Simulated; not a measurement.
Molecular dynamics of Cs₇S₈, charge -1

The input (input.yaml):

```yaml
accuracy: low
crystal:
  lattice:
    - [10.593853, 0.0, 0.0]
    - [0.0, 7.389164, 0.0]
    - [0.0, 0.0, 9.107571]
  atoms:
    - { symbol: Cs, position: [-0.07990925, 0.42802564, 0.25465869] }
    - { symbol: Cs, position: [0.27957918, 0.00594998, 0.24168385] }
    - { symbol: S, position: [0.08182442, 0.1323524, -0.00410627] }
    - { symbol: S, position: [0.08807143, 0.84172866, -0.01728756] }
    - { symbol: Cs, position: [0.52404395, 0.52948932, 0.25531085] }
    - { symbol: S, position: [0.52263543, 0.19655224, 0.01102228] }
    - { symbol: S, position: [0.51636426, 0.9138545, -0.008062] }
    - { symbol: Cs, position: [0.30825076, 0.01632267, 0.72797197] }
    - { symbol: Cs, position: [0.42121626, 0.57979532, 0.75151768] }
    - { symbol: S, position: [0.18633499, 0.62587432, 0.46002057] }
    - { symbol: S, position: [0.23446739, 0.35672257, 0.51143985] }
    - { symbol: Cs, position: [0.80763492, -0.0445811, 0.83812537] }
    - { symbol: Cs, position: [-0.02050541, 0.4749865, 0.68813271] }
    - { symbol: S, position: [0.7166793, 0.63226614, 0.56271585] }
    - { symbol: S, position: [0.69379117, 0.34215236, 0.53389862] }
total_charge: -1
basis:
  ecutwfc: 420.0
kpoints:
  mp_grid: { grid: [1, 2, 1] }
hamiltonian:
  xc: pbe
scf:
  occupations: { method: fermi_dirac, width: 0.05 }
  lower_state_search: "off"
md:
  timestep: 2
  n_steps: 310
  ensemble: nvt_nose_hoover
  temperature: 800.0
  initial_velocities: maxwell_boltzmann
  seed: 226772
  nose_hoover: { tau: 200.0, chain_length: 1 }
```

Launched with:

```bash
$ dft run input.yaml --threads 1 --pin off --max-ram 3072MiB --backend cpu --events-out ev --progress --plain --runs-dir out
```

It goes on from the last frame of an earlier run, with new velocities.

Output, in part (step lines):

```
md step     0: t =     0.00 fs  T =   800.0 K  F+E_penalty+E_count = -46920.71573246 eV  E_kin = 1.447712 eV  conserved = -46919.26802047 eV  (10 SCF iters)
md step     1: t =     2.00 fs  T =   791.0 K  F+E_penalty+E_count = -46920.69924802 eV  E_kin = 1.431505 eV  conserved = -46919.26774372 eV  (7 SCF iters)
md step     2: t =     4.00 fs  T =   770.8 K  F+E_penalty+E_count = -46920.66219790 eV  E_kin = 1.394828 eV  conserved = -46919.26737455 eV  (7 SCF iters)
md step     3: t =     6.00 fs  T =   741.8 K  F+E_penalty+E_count = -46920.60940262 eV  E_kin = 1.342430 eV  conserved = -46919.26699166 eV  (7 SCF iters)
md step     4: t =     8.00 fs  T =   707.1 K  F+E_penalty+E_count = -46920.54616888 eV  E_kin = 1.279580 eV  conserved = -46919.26664088 eV  (7 SCF iters)
md step     5: t =    10.00 fs  T =   669.4 K  F+E_penalty+E_count = -46920.47753572 eV  E_kin = 1.211305 eV  conserved = -46919.26634266 eV  (4 SCF iters)
md step     6: t =    12.00 fs  T =   631.1 K  F+E_penalty+E_count = -46920.40789890 eV  E_kin = 1.142004 eV  conserved = -46919.26610178 eV  (3 SCF iters)
md step     7: t =    14.00 fs  T =   594.2 K  F+E_penalty+E_count = -46920.34088230 eV  E_kin = 1.075310 eV  conserved = -46919.26591516 eV  (3 SCF iters)
[... lines left out ...]
md step   310: t =   620.00 fs  T =   781.5 K  F+E_penalty+E_count = -46919.96462746 eV  E_kin = 1.414144 eV  conserved = -46919.26682052 eV  (7 SCF iters)
```

The steps, from the saved trajectory:

```tsv
time (fs)	T (K)	potential energy less start (eV)	conserved less start (meV/atom)
0.0	800	0.000	0.00
20.0	506	0.535	0.16
40.0	563	0.438	0.11
60.0	475	0.613	0.23
80.0	730	0.171	0.05
100.0	587	0.459	0.16
120.0	781	0.140	0.07
140.0	584	0.536	0.26
160.0	725	0.319	0.10
180.0	601	0.584	0.17
200.0	853	0.177	0.02
220.0	756	0.407	0.11
240.0	750	0.478	0.16
260.0	678	0.659	0.17
280.0	857	0.393	-0.01
300.0	798	0.558	0.04
320.0	790	0.642	0.18
340.0	871	0.557	0.20
360.0	1212	0.017	-0.02
380.0	1219	0.069	0.02
400.0	1114	0.312	0.18
420.0	939	0.657	0.21
440.0	1053	0.466	0.01
460.0	934	0.693	0.07
480.0	982	0.612	0.19
500.0	1001	0.574	0.20
520.0	1244	0.115	0.02
540.0	1093	0.356	0.08
560.0	936	0.593	0.19
580.0	753	0.883	0.19
600.0	883	0.606	0.03
620.0	781	0.751	0.08
```

All steps were run. The conserved energy stayed within 0.35 meV per atom of its start (net change 0.08 meV per atom), so the integration is sound. The mean temperature of the second half is 23 % above the set value. A run of 0.62 ps of so small a system gives no equilibrium averages. Limits of this set-up: coarse k mesh, low accuracy level, charged cell in a uniform background, uncorrected.

Mean squared displacements from the first frame to the last, about the centre of mass: Cs 1.37 Å², S 1.51 Å².

Last frame:

```xyz
15
Lattice="10.5939 0.0000 0.0000 0.0000 7.3892 0.0000 0.0000 0.0000 9.1076" Properties=species:S:1:pos:R:3
Cs 0.006 4.086 2.352
Cs 2.387 0.140 2.183
S 0.268 1.399 -0.325
S -0.301 6.819 0.199
Cs 5.914 3.658 2.462
S 4.653 0.381 -0.358
S 4.197 5.865 -0.123
Cs 1.720 -0.616 6.682
Cs 5.303 3.163 6.838
S 3.054 4.461 4.783
S 3.023 2.367 4.969
Cs 7.998 0.743 6.986
Cs 0.428 3.710 6.714
S 8.678 4.968 4.837
S 8.547 2.859 4.702
```

Time of the run: 20 min on 1 thread of Arm Neoverse V2, on a shared host, peak memory 0.92 GiB.
